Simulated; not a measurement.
# MnZn3 (Pm-3m): energies of spin spirals, part 2 of 2

Aim: the energy of flat spin spirals in MnZn3 (Pm-3m) at several wave vectors, without spin–orbit coupling.

DFT LDA, scalar-relativistic, plane waves, PAW. The steps go on from the part before.

## (6) Flat spin spiral, q = 0.5 X

Input file input.yaml:

```yaml
crystal:
  lattice:
    - [3.8600009844, 0.0, 0.0]
    - [0.0, 3.8600009844, 0.0]
    - [0.0, 0.0, 3.8600009844]
  atoms:
    - { symbol: Mn, position: [0.0, 0.0, 0.0], spin: 3.12, spin_axis: [1.0, 0.0, 0.0] }
    - { symbol: Zn, position: [0.0, 0.5, 0.5] }
    - { symbol: Zn, position: [0.5, 0.0, 0.5] }
    - { symbol: Zn, position: [0.5, 0.5, 0.0] }
basis:
  ecutwfc: 420
  ecutrho_ratio: 4
kpoints:
  mp_grid: { grid: [10, 10, 10] }
hamiltonian:
  xc: lda
scf:
  occupations: { method: gaussian, width: 0.05 }
output:
  forces: true
  stress: false
  eigenvalues: true
  populations: true
magnetization:
  noncollinear: true
  spin_orbit: false
  spin_spiral: { q: [0.0, 0.25, 0.0] }
```

The run is started by

```bash
dft run input.yaml --threads 4 --pin off --max-ram 9216MiB --backend cpu --events-out ev --progress --plain --runs-dir out
```

What it wrote, cut to the lines that bear on the results:

```text
Warning: RAYON_NUM_THREADS=4 ignored (pool sized by the plan → 4); use --threads N
[...]
Pseudopotentials: kind: paw
Pseudopotential: Mn, paw, valence charge 15, recommended cutoff 420 eV (normal), Mn.paw
Pseudopotential: Zn, paw, valence charge 12, recommended cutoff 420 eV (normal), Zn.paw
Functional definition: SPW92
[...]
Crystal: 4 atoms, lattice volume = 57.513 Å³
Basis set: ecut = 420 eV, 1141 PW (Γ)
Bands: 62, of which v1, the nominal top of the filled ones, is band 51 counted from 1 (50 counted from 0)
Symmetry: 8 space group operations
k-points: 126 of 1000
Spin spiral: q = (0, 0.25, 0) of the reciprocal vectors; moments are told in the frame that turns with it, a site's in that at the site
[...]
Starting moments: Σ|m| = 3.12 μB on 1 of 4 sites
[...]
Absolute magnetization: 3.3399 μB (∫|m|, with the PAW one-centre terms)
  site 0: m = (+2.9177, +0.0000, +0.0000) μB, |m| = 2.9177 μB  (R = 1.13 Å)
  site 1: m = (-0.0433, -0.0000, +0.0000) μB, |m| = 0.0433 μB  (R = 1.13 Å)
  site 2: m = (-0.0577, -0.0000, +0.0000) μB, |m| = 0.0577 μB  (R = 1.13 Å)
  site 3: m = (-0.0433, -0.0000, +0.0000) μB, |m| = 0.0433 μB  (R = 1.13 Å)
Free energy (F): -13579.622252 eV
[...]
E sigma→0 (E₀):  -13579.620988 eV
Entropy (-TS):   -0.002529 eV (-0.632 meV/atom)
Fermi energy:    11.902413 eV
[...]
--- Forces (eV/Å), atoms counted from 1 ---
  atom   1  Mn    -0.00000000     0.00000001     0.00000000
  atom   2  Zn     0.00000000    -0.00000000     0.00000000
  atom   3  Zn    -0.00000000     0.00000000     0.00000000
  atom   4  Zn    -0.00000000    -0.00000000     0.00000000
[...]
--- Band table (eV; the first three rows and the last of 126) ---
[...]
--- Löwdin populations: 4 sites ---
  site symbol       q [e]
     0     Mn     15.2457
     1     Zn     11.3416
     2     Zn     11.3401
     3     Zn     11.3416
  spilling = 0.033941 (of n_electrons = 51.000000)
```

It took 83 s on 4 threads of Arm Neoverse V2, shared host; peak memory 1.1 GiB.

Read off: no gap, moments in the atoms' spheres Mn 2.92; Zn -0.06 μB.

## (7) Flat spin spiral, q = 0.5 M

Edit input.yaml of step 6 so:

```diff
@@ -27,2 +27,2 @@
   spin_orbit: false
-  spin_spiral: { q: [0.0, 0.25, 0.0] }
+  spin_spiral: { q: [0.25, 0.25, 0.0] }
```

The run is started by

```bash
dft run input.yaml --threads 4 --pin off --max-ram 9216MiB --backend cpu --events-out ev --progress --plain --runs-dir out
```

What it wrote, cut to the lines that bear on the results:

```text
Warning: RAYON_NUM_THREADS=4 ignored (pool sized by the plan → 4); use --threads N
[...]
[... 4 set-up lines as earlier in the session ...]
[...]
Crystal: 4 atoms, lattice volume = 57.513 Å³
Basis set: ecut = 420 eV, 1141 PW (Γ)
Bands: 62, of which v1, the nominal top of the filled ones, is band 51 counted from 1 (50 counted from 0)
[... 1 set-up line as earlier in the session ...]
k-points: 186 of 1000
Spin spiral: q = (0.25, 0.25, 0) of the reciprocal vectors; moments are told in the frame that turns with it, a site's in that at the site
[...]
Starting moments: Σ|m| = 3.12 μB on 1 of 4 sites
[...]
Absolute magnetization: 3.3242 μB (∫|m|, with the PAW one-centre terms)
  site 0: m = (+2.9063, +0.0000, +0.0000) μB, |m| = 2.9063 μB  (R = 1.13 Å)
  site 1: m = (-0.0428, -0.0000, +0.0000) μB, |m| = 0.0428 μB  (R = 1.13 Å)
  site 2: m = (-0.0428, -0.0000, +0.0000) μB, |m| = 0.0428 μB  (R = 1.13 Å)
  site 3: m = (-0.0343, -0.0000, +0.0000) μB, |m| = 0.0343 μB  (R = 1.13 Å)
Free energy (F): -13579.617305 eV
[...]
E sigma→0 (E₀):  -13579.615907 eV
Entropy (-TS):   -0.002796 eV (-0.699 meV/atom)
Fermi energy:    11.953438 eV
[...]
--- Forces (eV/Å), atoms counted from 1 ---
  atom   1  Mn     0.00000002     0.00000002     0.00000000
  atom   2  Zn    -0.00000000    -0.00000000     0.00000000
  atom   3  Zn    -0.00000000    -0.00000000     0.00000000
  atom   4  Zn    -0.00000000    -0.00000000     0.00000000
[...]
--- Band table (eV; the first three rows and the last of 186) ---
[...]
--- Löwdin populations: 4 sites ---
  site symbol       q [e]
     0     Mn     15.2421
     1     Zn     11.3398
     2     Zn     11.3398
     3     Zn     11.3397
  spilling = 0.034088 (of n_electrons = 51.000000)
```

Run time: 2.1 min. Hardware: 4 threads of Arm Neoverse V2, shared host; peak memory 1.3 GiB.

Result: a metal on this mesh, moments in the atoms' spheres Mn 2.91 μB.

## (8) Flat spin spiral, q = 0.5 R

Edit input.yaml of step 7 so:

```diff
@@ -27,2 +27,2 @@
   spin_orbit: false
-  spin_spiral: { q: [0.25, 0.25, 0.0] }
+  spin_spiral: { q: [0.25, 0.25, 0.25] }
```

The run is started by

```bash
dft run input.yaml --threads 4 --pin off --max-ram 9216MiB --backend cpu --events-out ev --progress --plain --runs-dir out
```

What it wrote, cut to the lines that bear on the results:

```text
Warning: RAYON_NUM_THREADS=4 ignored (pool sized by the plan → 4); use --threads N
[...]
[... 4 set-up lines as earlier in the session ...]
[...]
Crystal: 4 atoms, lattice volume = 57.513 Å³
Basis set: ecut = 420 eV, 1141 PW (Γ)
Bands: 62, of which v1, the nominal top of the filled ones, is band 51 counted from 1 (50 counted from 0)
[... 1 set-up line as earlier in the session ...]
k-points: 116 of 1000
Spin spiral: q = (0.25, 0.25, 0.25) of the reciprocal vectors; moments are told in the frame that turns with it, a site's in that at the site
[...]
Starting moments: Σ|m| = 3.12 μB on 1 of 4 sites
[...]
Absolute magnetization: 3.3313 μB (∫|m|, with the PAW one-centre terms)
  site 0: m = (+2.9174, +0.0000, +0.0000) μB, |m| = 2.9174 μB  (R = 1.13 Å)
  site 1: m = (-0.0332, -0.0000, +0.0000) μB, |m| = 0.0332 μB  (R = 1.13 Å)
  site 2: m = (-0.0332, -0.0000, +0.0000) μB, |m| = 0.0332 μB  (R = 1.13 Å)
  site 3: m = (-0.0332, -0.0000, +0.0000) μB, |m| = 0.0332 μB  (R = 1.13 Å)
Free energy (F): -13579.629493 eV
[...]
E sigma→0 (E₀):  -13579.628367 eV
Entropy (-TS):   -0.002253 eV (-0.563 meV/atom)
Fermi energy:    11.966202 eV
[...]
--- Forces (eV/Å), atoms counted from 1 ---
  atom   1  Mn     0.00000001     0.00000001     0.00000001
  atom   2  Zn     0.00000000    -0.00000000    -0.00000000
  atom   3  Zn    -0.00000000     0.00000000    -0.00000000
  atom   4  Zn    -0.00000000    -0.00000000     0.00000000
[...]
--- Band table (eV; the first three rows and the last of 116) ---
[...]
--- Löwdin populations: 4 sites ---
  site symbol       q [e]
     0     Mn     15.2413
     1     Zn     11.3413
     2     Zn     11.3413
     3     Zn     11.3413
  spilling = 0.034016 (of n_electrons = 51.000000)
```

Run time: 81 s. Hardware: 4 threads of Arm Neoverse V2, shared host; peak memory 1 GiB.

Result: metallic, moments in the atoms' spheres Mn 2.92 μB.

## (9) Flat spin spiral, q = 0.25 X

Edit input.yaml of step 8 so:

```diff
@@ -27,2 +27,2 @@
   spin_orbit: false
-  spin_spiral: { q: [0.25, 0.25, 0.25] }
+  spin_spiral: { q: [0.0, 0.125, 0.0] }
```

The run is started by

```bash
dft run input.yaml --threads 4 --pin off --max-ram 9216MiB --backend cpu --events-out ev --progress --plain --runs-dir out
```

What it wrote, cut to the lines that bear on the results:

```text
Warning: RAYON_NUM_THREADS=4 ignored (pool sized by the plan → 4); use --threads N
[...]
[... 4 set-up lines as earlier in the session ...]
[...]
Crystal: 4 atoms, lattice volume = 57.513 Å³
Basis set: ecut = 420 eV, 1141 PW (Γ)
Bands: 62, of which v1, the nominal top of the filled ones, is band 51 counted from 1 (50 counted from 0)
[... 1 set-up line as earlier in the session ...]
k-points: 126 of 1000
Spin spiral: q = (0, 0.125, 0) of the reciprocal vectors; moments are told in the frame that turns with it, a site's in that at the site
[...]
Starting moments: Σ|m| = 3.12 μB on 1 of 4 sites
[...]
Absolute magnetization: 3.3019 μB (∫|m|, with the PAW one-centre terms)
  site 0: m = (+2.8634, +0.0000, +0.0000) μB, |m| = 2.8634 μB  (R = 1.13 Å)
  site 1: m = (-0.0613, -0.0000, +0.0000) μB, |m| = 0.0613 μB  (R = 1.13 Å)
  site 2: m = (-0.0648, -0.0000, +0.0000) μB, |m| = 0.0648 μB  (R = 1.13 Å)
  site 3: m = (-0.0613, -0.0000, +0.0000) μB, |m| = 0.0613 μB  (R = 1.13 Å)
Free energy (F): -13579.621379 eV
[...]
E sigma→0 (E₀):  -13579.620235 eV
Entropy (-TS):   -0.002288 eV (-0.572 meV/atom)
Fermi energy:    11.868650 eV
[...]
--- Forces (eV/Å), atoms counted from 1 ---
  atom   1  Mn    -0.00000000     0.00000001     0.00000000
  atom   2  Zn    -0.00000000    -0.00000000     0.00000000
  atom   3  Zn     0.00000000     0.00000000     0.00000000
  atom   4  Zn    -0.00000000    -0.00000000     0.00000000
[...]
--- Band table (eV; the first three rows and the last of 126) ---
[...]
--- Löwdin populations: 4 sites ---
  site symbol       q [e]
     0     Mn     15.2651
     1     Zn     11.3352
     2     Zn     11.3349
     3     Zn     11.3352
  spilling = 0.033913 (of n_electrons = 51.000000)
```

Wall time 71 s (4 threads of Arm Neoverse V2, shared host); peak memory 1.1 GiB.

Read off: metallic, moments in the atoms' spheres Mn 2.86; Zn -0.06 μB.

## (10) Flat spin spiral, q = 0.75 X

Edit input.yaml of step 9 so:

```diff
@@ -27,2 +27,2 @@
   spin_orbit: false
-  spin_spiral: { q: [0.0, 0.125, 0.0] }
+  spin_spiral: { q: [0.0, 0.375, 0.0] }
```

The run is started by

```bash
dft run input.yaml --threads 4 --pin off --max-ram 9216MiB --backend cpu --events-out ev --progress --plain --runs-dir out
```

What it wrote, cut to the lines that bear on the results:

```text
Warning: RAYON_NUM_THREADS=4 ignored (pool sized by the plan → 4); use --threads N
[...]
[... 4 set-up lines as earlier in the session ...]
[...]
Crystal: 4 atoms, lattice volume = 57.513 Å³
Basis set: ecut = 420 eV, 1141 PW (Γ)
Bands: 62, of which v1, the nominal top of the filled ones, is band 51 counted from 1 (50 counted from 0)
[... 1 set-up line as earlier in the session ...]
k-points: 126 of 1000
Spin spiral: q = (0, 0.375, 0) of the reciprocal vectors; moments are told in the frame that turns with it, a site's in that at the site
[...]
Starting moments: Σ|m| = 3.12 μB on 1 of 4 sites
[...]
Absolute magnetization: 3.2554 μB (∫|m|, with the PAW one-centre terms)
  site 0: m = (+2.8489, +0.0000, +0.0000) μB, |m| = 2.8489 μB  (R = 1.13 Å)
  site 1: m = (-0.0241, -0.0000, +0.0000) μB, |m| = 0.0241 μB  (R = 1.13 Å)
  site 2: m = (-0.0530, -0.0000, +0.0000) μB, |m| = 0.0530 μB  (R = 1.13 Å)
  site 3: m = (-0.0241, -0.0000, +0.0000) μB, |m| = 0.0241 μB  (R = 1.13 Å)
Free energy (F): -13579.629896 eV
[...]
E sigma→0 (E₀):  -13579.628991 eV
Entropy (-TS):   -0.001810 eV (-0.452 meV/atom)
Fermi energy:    11.993773 eV
[...]
--- Forces (eV/Å), atoms counted from 1 ---
  atom   1  Mn     0.00000000     0.00000000     0.00000000
  atom   2  Zn     0.00000000    -0.00000000     0.00000000
  atom   3  Zn     0.00000000     0.00000000     0.00000000
  atom   4  Zn     0.00000000    -0.00000000     0.00000000
[...]
--- Band table (eV; the first three rows and the last of 126) ---
[...]
--- Löwdin populations: 4 sites ---
  site symbol       q [e]
     0     Mn     15.2554
     1     Zn     11.3397
     2     Zn     11.3431
     3     Zn     11.3397
  spilling = 0.033767 (of n_electrons = 51.000000)
```

Wall time 99 s (4 threads of Arm Neoverse V2, shared host); peak memory 1.1 GiB.

This gives: a metal on this mesh, moments in the atoms' spheres Mn 2.85; Zn -0.05 μB.

## (11) Results

The summary covers parts 1 to 2.

Energies count from the first row and have the smearing extrapolated to zero.

| wave vector | energy (meV/cell) | largest spin moment (μB) | gap on the mesh (eV) | time |
| --- | --- | --- | --- | --- |
| Γ | 0.0 | 2.83 | under the smearing | 30 s |
| X | -22.7 | 2.83 | under the smearing | 90 s |
| M | -26.5 | 2.96 | under the smearing | 2.2 min |
| R | 211.3 | 2.68 | under the smearing | 99 s |
| 0.5 of the way to X | -3.0 | 2.92 | under the smearing | 83 s |
| 0.5 of the way to M | 2.1 | 2.91 | under the smearing | 2.1 min |
| 0.5 of the way to R | -10.3 | 2.92 | under the smearing | 81 s |
| 0.25 of the way to X | -2.2 | 2.86 | under the smearing | 71 s |
| 0.75 of the way to X | -11.0 | 2.85 | under the smearing | 99 s |

The lowest is «M», 3.7 meV/cell under the next and 237.8 under the highest. A spiral or antiferromagnetic wave lies under the ferromagnet. Each run may end in a state that isn't the lowest of its kind.
